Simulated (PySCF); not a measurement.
# U⁷⁰⁺, U⁷¹⁺: ionisation energy in even-tempered 17s13p7d4f3g, part 2 of 2

Wanted: the ionisation energy of uranium, up a ladder of methods.

PySCF 2.14.0; even-tempered 17s13p7d4f3g, the spin-free X2C one-electron Hamiltonian (Gaussian nucleus). The scripts are equivalent inputs of a driver's runs. The steps go on from the part before.

## (3) U⁷¹⁺

**UHF**

File input.py:

```python
from pyscf import gto, scf, dft, mp, cc
mol = gto.M(atom="U 0 0 0", charge=71, spin=3, symmetry="D2h",
            basis=gto.etbs([(0, 17, 23, 2.5), (1, 13, 30, 2.5), (2, 7, 30, 2.5), (3, 4, 110, 2.7), (4, 3, 160, 2.7)]),
            nucmod="G")
mf = scf.UHF(mol).sfx2c1e()
mf.irrep_nelec = {'Ag': (3, 3), 'B1g': (1, 0), 'B2g': (1, 0), 'B3g': (1, 0), 'B1u': (2, 2), 'B2u': (2, 2), 'B3u': (2, 2)}
mf.kernel()
```

What it wrote:

```text
damping factor = 0
level_shift factor = 0
DIIS = <class 'pyscf.scf.diis.CDIIS'>
diis_start_cycle = 1
diis_space = 10
diis_damp = 0
SCF conv_tol = 1e-09
SCF conv_tol_grad = None
number electrons alpha = 12  beta = 9
cycle= 1 E= -22284.1757272836  delta_E= -0.0106  |g|= 0.0477  |ddm|= 0.00654
cycle= 2 E= -22284.1757340262  delta_E= -6.74e-06  |g|= 0.00127  |ddm|= 0.000189
cycle= 3 E= -22284.1757340314  delta_E= -5.18e-09  |g|= 5.18e-06  |ddm|= 5.6e-06
cycle= 4 E= -22284.1757340313  delta_E= 2.18e-11  |g|= 7.83e-08  |ddm|= 3.01e-08
converged SCF energy = -22284.1757340313  <S^2> = 3.7500772  2S+1 = 4.0000386
```

CPU time 20 s on a shared host, the integrals not counted.

Orbital energies by shell (radii are means over both spins):

```tsv
shell	electrons	mean orbital energy (eV)	spread (eV)	rms radius (bohr)
1s α	1	-122021.3	0	0.0153
1s β	1	-122020.6	0	0.0153
2s α	1	-27483.5	0	0.0614
2s β	1	-27448.8	0	0.0614
2p α	3	-23941.8	0	0.0578
2p β	3	-23904.1	0	0.0578
3s α	1	-10573.4	0	0.151
3s β	1	-10529.3	0	0.151
3p α	3	-9543.3	0	0.154
3p β	3	-9491.2	0	0.154
3d α	3	-8734.2	0	0.138
```

⟨S²⟩ = 3.750, ⟨L²⟩ = 12.00.

Spin-orbit constants on these orbitals (cm⁻¹; bare nucleus, screened nucleus, mean field): 3d 747200, 666000, 661200. To first order in LS coupling the lowest level has J = 3/2 and lies 164 eV below the centre of the term.

Spin-orbit coupling is strong in this species (close to jj coupling), so the high-spin LS determinant is a model state, not a physical level.

**LDA**

Changes to input.py:

```diff
@@ -4,3 +4,3 @@
             nucmod="G")
-mf = scf.UHF(mol).sfx2c1e()
+mf = dft.UKS(mol, xc="LDA,VWN").sfx2c1e()
 mf.irrep_nelec = {'Ag': (3, 3), 'B1g': (1, 0), 'B2g': (1, 0), 'B3g': (1, 0), 'B1u': (2, 2), 'B2u': (2, 2), 'B3u': (2, 2)}
```

What it wrote:

```text
damping factor = 0
level_shift factor = 0
DIIS = <class 'pyscf.scf.diis.CDIIS'>
diis_start_cycle = 1
diis_space = 10
diis_damp = 0
SCF conv_tol = 1e-09
SCF conv_tol_grad = None
number electrons alpha = 12  beta = 9
XC functionals = LDA,VWN
    P. A. M. Dirac.,  Math. Proc. Cambridge Philos. Soc. 26, 376 (1930)
    F. Bloch.,  Z. Phys. 57, 545 (1929)
    S. H. Vosko, L. Wilk, and M. Nusair.,  Can. J. Phys. 58, 1200 (1980)
cycle= 1 E= -22271.4201414745  delta_E= -0.0299  |g|= 0.0989  |ddm|= 0.0259
cycle= 2 E= -22271.4201476185  delta_E= -6.14e-06  |g|= 0.00513  |ddm|= 0.000377
cycle= 3 E= -22271.4201476563  delta_E= -3.78e-08  |g|= 0.000156  |ddm|= 3.35e-05
cycle= 4 E= -22271.4201476564  delta_E= -7.28e-11  |g|= 1.48e-06  |ddm|= 1.49e-06
converged SCF energy = -22271.4201476564  <S^2> = 3.7500127  2S+1 = 4.0000063
```

It used 2.8 s of CPU time after the integrals (shared host).

**PBE**

Changes to input.py:

```diff
@@ -4,3 +4,3 @@
             nucmod="G")
-mf = dft.UKS(mol, xc="LDA,VWN").sfx2c1e()
+mf = dft.UKS(mol, xc="PBE").sfx2c1e()
 mf.irrep_nelec = {'Ag': (3, 3), 'B1g': (1, 0), 'B2g': (1, 0), 'B3g': (1, 0), 'B1u': (2, 2), 'B2u': (2, 2), 'B3u': (2, 2)}
```

What it wrote:

```text
damping factor = 0
level_shift factor = 0
DIIS = <class 'pyscf.scf.diis.CDIIS'>
diis_start_cycle = 1
diis_space = 10
diis_damp = 0
SCF conv_tol = 1e-09
SCF conv_tol_grad = None
number electrons alpha = 12  beta = 9
XC functionals = PBE
    J. P. Perdew, K. Burke, and M. Ernzerhof.,  Phys. Rev. Lett. 77, 3865 (1996)
    J. P. Perdew, K. Burke, and M. Ernzerhof.,  Phys. Rev. Lett. 78, 1396 (1997)
    J. P. Perdew, K. Burke, and M. Ernzerhof.,  Phys. Rev. Lett. 77, 3865 (1996)
    J. P. Perdew, K. Burke, and M. Ernzerhof.,  Phys. Rev. Lett. 78, 1396 (1997)
cycle= 1 E= -22288.2191122896  delta_E= -0.0271  |g|= 0.0358  |ddm|= 0.0176
cycle= 2 E= -22288.2191127016  delta_E= -4.12e-07  |g|= 0.000727  |ddm|= 0.000127
cycle= 3 E= -22288.2191127026  delta_E= -9.68e-10  |g|= 5.04e-05  |ddm|= 6.56e-06
cycle= 4 E= -22288.2191127026  delta_E= -7.28e-12  |g|= 4.43e-07  |ddm|= 4.36e-07
converged SCF energy = -22288.2191127026  <S^2> = 3.750018  2S+1 = 4.000009
```

CPU time 3.5 s on a shared host, the integrals not counted.

**PBE0**

Changes to input.py:

```diff
@@ -4,3 +4,3 @@
             nucmod="G")
-mf = dft.UKS(mol, xc="PBE").sfx2c1e()
+mf = dft.UKS(mol, xc="PBE0").sfx2c1e()
 mf.irrep_nelec = {'Ag': (3, 3), 'B1g': (1, 0), 'B2g': (1, 0), 'B3g': (1, 0), 'B1u': (2, 2), 'B2u': (2, 2), 'B3u': (2, 2)}
```

What it wrote:

```text
damping factor = 0
level_shift factor = 0
DIIS = <class 'pyscf.scf.diis.CDIIS'>
diis_start_cycle = 1
diis_space = 10
diis_damp = 0
SCF conv_tol = 1e-09
SCF conv_tol_grad = None
number electrons alpha = 12  beta = 9
XC functionals = PBE0
    C. Adamo and V. Barone.,  J. Chem. Phys. 110, 6158 (1999)
    M. Ernzerhof and G. E. Scuseria.,  J. Chem. Phys. 110, 5029 (1999)
cycle= 1 E= -22287.4691476061  delta_E= -0.0169  |g|= 0.029  |ddm|= 0.0132
cycle= 2 E= -22287.4691482981  delta_E= -6.92e-07  |g|= 0.000522  |ddm|= 0.000167
cycle= 3 E= -22287.4691482985  delta_E= -4.66e-10  |g|= 3.33e-05  |ddm|= 3.96e-06
cycle= 4 E= -22287.4691482985  delta_E= -7.28e-12  |g|= 6.89e-07  |ddm|= 2.72e-07
converged SCF energy = -22287.4691482985  <S^2> = 3.7500283  2S+1 = 4.0000141
```

It used 6.3 s of CPU time after the integrals (shared host).

**r2SCAN**

Changes to input.py:

```diff
@@ -4,3 +4,3 @@
             nucmod="G")
-mf = dft.UKS(mol, xc="PBE0").sfx2c1e()
+mf = dft.UKS(mol, xc="R2SCAN").sfx2c1e()
 mf.irrep_nelec = {'Ag': (3, 3), 'B1g': (1, 0), 'B2g': (1, 0), 'B3g': (1, 0), 'B1u': (2, 2), 'B2u': (2, 2), 'B3u': (2, 2)}
```

What it wrote:

```text
damping factor = 0
level_shift factor = 0
DIIS = <class 'pyscf.scf.diis.CDIIS'>
diis_start_cycle = 1
diis_space = 10
diis_damp = 0
SCF conv_tol = 1e-09
SCF conv_tol_grad = None
number electrons alpha = 12  beta = 9
XC functionals = R2SCAN
    J. W. Furness, A. D. Kaplan, J. Ning, J. P. Perdew, and J. Sun.,  J. Phys. Chem. Lett. 11, 8208-8215 (2020)
    J. W. Furness, A. D. Kaplan, J. Ning, J. P. Perdew, and J. Sun.,  J. Phys. Chem. Lett. 11, 9248-9248 (2020)
    J. W. Furness, A. D. Kaplan, J. Ning, J. P. Perdew, and J. Sun.,  J. Phys. Chem. Lett. 11, 8208-8215 (2020)
    J. W. Furness, A. D. Kaplan, J. Ning, J. P. Perdew, and J. Sun.,  J. Phys. Chem. Lett. 11, 9248-9248 (2020)
cycle= 1 E= -22287.818517916  delta_E= -0.0172  |g|= 0.0391  |ddm|= 0.0135
cycle= 2 E= -22287.8185189675  delta_E= -1.05e-06  |g|= 0.00102  |ddm|= 0.000183
cycle= 3 E= -22287.8185189689  delta_E= -1.35e-09  |g|= 5.72e-05  |ddm|= 6.17e-06
cycle= 4 E= -22287.8185189689  delta_E= -1.82e-11  |g|= 1.06e-06  |ddm|= 4.4e-07
converged SCF energy = -22287.8185189689  <S^2> = 3.7500389  2S+1 = 4.0000195
```

CPU time 9.6 s on a shared host, the integrals not counted.

**M06-L**

Changes to input.py:

```diff
@@ -4,3 +4,3 @@
             nucmod="G")
-mf = dft.UKS(mol, xc="R2SCAN").sfx2c1e()
+mf = dft.UKS(mol, xc="M06L").sfx2c1e()
 mf.irrep_nelec = {'Ag': (3, 3), 'B1g': (1, 0), 'B2g': (1, 0), 'B3g': (1, 0), 'B1u': (2, 2), 'B2u': (2, 2), 'B3u': (2, 2)}
```

What it wrote:

```text
damping factor = 0
level_shift factor = 0
DIIS = <class 'pyscf.scf.diis.CDIIS'>
diis_start_cycle = 1
diis_space = 10
diis_damp = 0
SCF conv_tol = 1e-09
SCF conv_tol_grad = None
number electrons alpha = 12  beta = 9
XC functionals = M06L
    Y. Zhao and D. G. Truhlar.,  J. Chem. Phys. 125, 194101 (2006)
    Y. Zhao and D. G. Truhlar.,  J. Chem. Phys. 125, 194101 (2006)
    Y. Zhao and D. G. Truhlar.,  Theor. Chem. Acc. 120, 215 (2008)
cycle= 1 E= -22286.5081184255  delta_E= -0.0133  |g|= 0.427  |ddm|= 0.0225
cycle= 2 E= -22286.5081189063  delta_E= -4.81e-07  |g|= 0.00766  |ddm|= 0.00014
cycle= 3 E= -22286.5081189066  delta_E= -2.47e-10  |g|= 3.26e-05  |ddm|= 3.02e-06
cycle= 4 E= -22286.5081189066  delta_E= -2.18e-11  |g|= 2.29e-06  |ddm|= 2.58e-07
converged SCF energy = -22286.5081189066  <S^2> = 3.7500411  2S+1 = 4.0000206
```

CPU time 9.5 s on a shared host, the integrals not counted.

**TPSSh**

Changes to input.py:

```diff
@@ -4,3 +4,3 @@
             nucmod="G")
-mf = dft.UKS(mol, xc="M06L").sfx2c1e()
+mf = dft.UKS(mol, xc="TPSSH").sfx2c1e()
 mf.irrep_nelec = {'Ag': (3, 3), 'B1g': (1, 0), 'B2g': (1, 0), 'B3g': (1, 0), 'B1u': (2, 2), 'B2u': (2, 2), 'B3u': (2, 2)}
```

What it wrote:

```text
damping factor = 0
level_shift factor = 0
DIIS = <class 'pyscf.scf.diis.CDIIS'>
diis_start_cycle = 1
diis_space = 10
diis_damp = 0
SCF conv_tol = 1e-09
SCF conv_tol_grad = None
number electrons alpha = 12  beta = 9
XC functionals = TPSSH
    V. N. Staroverov, G. E. Scuseria, J. Tao, and J. P. Perdew.,  J. Chem. Phys. 119, 12129 (2003)
cycle= 1 E= -22287.8797960904  delta_E= -0.0147  |g|= 0.0329  |ddm|= 0.0138
cycle= 2 E= -22287.8797966143  delta_E= -5.24e-07  |g|= 0.000522  |ddm|= 0.000118
cycle= 3 E= -22287.8797966145  delta_E= -2.51e-10  |g|= 2.42e-05  |ddm|= 2.54e-06
converged SCF energy = -22287.8797966145  <S^2> = 3.7500263  2S+1 = 4.0000131
```

CPU time 9.8 s on a shared host, the integrals not counted.

**MP2 (outer shells)**

Changes to input.py:

```diff
@@ -4,4 +4,5 @@
             nucmod="G")
-mf = dft.UKS(mol, xc="TPSSH").sfx2c1e()
+mf = scf.UHF(mol).sfx2c1e()
 mf.irrep_nelec = {'Ag': (3, 3), 'B1g': (1, 0), 'B2g': (1, 0), 'B3g': (1, 0), 'B1u': (2, 2), 'B2u': (2, 2), 'B3u': (2, 2)}
 mf.kernel()
+mp.UMP2(mf, frozen=5).kernel()
```

The driver printed no log here.

It used 5.7 s of CPU time after the integrals (shared host).

With 11 electrons correlated, the MP2 correlation energy is -0.49172 hartree (-0.14521 same spin, -0.34651 opposite spin); the SCS form gives -0.46421. Largest pairs of shells: 3p-3p -0.2229, 3p-3d -0.1552, 3s-3p -0.0552, 3s-3d -0.0280, 3d-3d -0.0202.

Radial density 4πr²ρ of U⁷¹⁺ at UHF, without picture-change correction:

```tsv
r (bohr)	density	spin density
0.000295	9.15	0.000
0.000495	17.0	0.000
0.000833	30.6	-0.001
0.00140	52.4	-0.001
0.00236	83.9	-0.002
0.00397	120	-0.003
0.00667	141	-0.002
0.0112	129	0.010
0.0189	115	0.157
0.0317	157	1.475
0.0534	143	8.613
0.0898	84.7	23.479
0.151	83.8	17.985
0.254	8.46	1.600
0.427	0.0327	0.008
```

## (4) How the shells move

Highest occupied Hartree-Fock shell of each state: U⁷⁰⁺ 3d α at -8554.9 eV; U⁷¹⁺ 3d α at -8734.2 eV.

## (5) Differences of total energies

Ionisation energy: U⁷⁰⁺ [Ar] 3d4 (5D) → U⁷¹⁺ [Ar] 3d3 (4F).

```tsv
method	value (eV)	less the reference (eV)	CPU time, both states (s)
UHF	8546.4	-103.6	41
LDA	8543.6	-106.4	5.6
PBE	8542.5	-107.5	7.2
PBE0	8544.0	-106.0	13
r2SCAN	8542.7	-107.3	19
M06-L	8545.7	-104.3	19
TPSSh	8541.3	-108.7	22
MP2 (outer shells)	8546.8	-103.2	53
SCS-MP2 (outer shells)	8546.3	-103.7	53
```

Reference: 8650 ± 60 eV (theoretical estimate listed by NIST; NIST Atomic Spectra Database, ionization energies). Spin-orbit coupling is strong in these open shells (close to jj coupling). The scalar numbers leave it out, so it can dominate the gap to the real levels. For this ion Breit and QED terms and the two-electron picture change, all absent here, are large against electron correlation.

Times are CPU seconds on a shared host without the integrals; correlated rows include their Hartree-Fock run, whose time holds the symmetry-adapted start and any spin-orbit constants, while functionals begin from orbitals already made.

## (6) Outcome

What follows sums up all 2 parts.

| quantity | value |
| --- | --- |
| ionisation energy, U⁷⁰⁺ | UHF 8546.4, MP2 (outer shells) 8546.8 eV; reference 8650 ± 60 |

In words: The methods span 5.486 eV, from TPSSh (8541.3) to MP2 (outer shells) (8546.8). The reference is uncertain or not like for like (spin-orbit coupling or other relativistic terms), so no ranking of close methods is drawn. All values hold for this basis alone; no basis-set limit was taken.
